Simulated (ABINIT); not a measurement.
Crystal: ZrIn.

```
In Zr
1.0
     1.61830    0.93433    5.12158
    -1.61830    0.93433    5.12158
     0.00000   -1.86865    5.12158
In Zr
1 1
Direct
  0.00000 0.00000 0.00000
  0.50000 0.50000 0.50000
```

The cell comes from a database or a generator and needn't be the stable form of this composition.

```yaml
Program: ABINIT 10.8.3 (patched build)
Task: single point
Functional: PBE
Potentials_or_basis: JTH PAW PBE v2.0
Cutoff: 599 eV
k_mesh: 10 × 10 × 10
Occupations: fermi-dirac, width 0.05 eV
Spin: no spin polarisation
```

On this cell: pressure -0.6 GPa; largest force under 0.003 eV/Å; band gap on the k mesh none (metal or under the smearing width).

The same run follows on a disturbed copy (atoms moved at random, drawn with an rms of 0.05 Å):

```
CELL_PARAMETERS angstrom
1.61830 0.93433 5.12158
-1.61830 0.93433 5.12158
0.00000 -1.86865 5.12158
ATOMIC_POSITIONS crystal
In 0.99534 0.99445 0.01415
Zr 0.50553 0.48788 0.51073
```

Task: What changes?

Result: The energy (extrapolated to zero smearing) moves by +0.4 meV/atom; pressure -0.6 GPa; largest force 0.042 eV/Å; band gap on the k mesh none (metal or under the smearing width).

Forces in eV/Å, atoms in the order of the input:
```
In   0.039  0.014  0.002
Zr  -0.039 -0.014 -0.002
```

Stress tensor (GPa, compression positive):
```
-0.69  0.00 -0.01
 0.00 -0.68 -0.01
-0.01 -0.01 -0.32
```

Of two timed runs behind this (PBE single point; inputs of 2 atoms), the shorter took 2.6 min of wall time and the longer 11 min, on one thread of Arm Neoverse V2. Launch command: `abinit run.abi > log 2>&1`. The hosts were shared with other jobs.
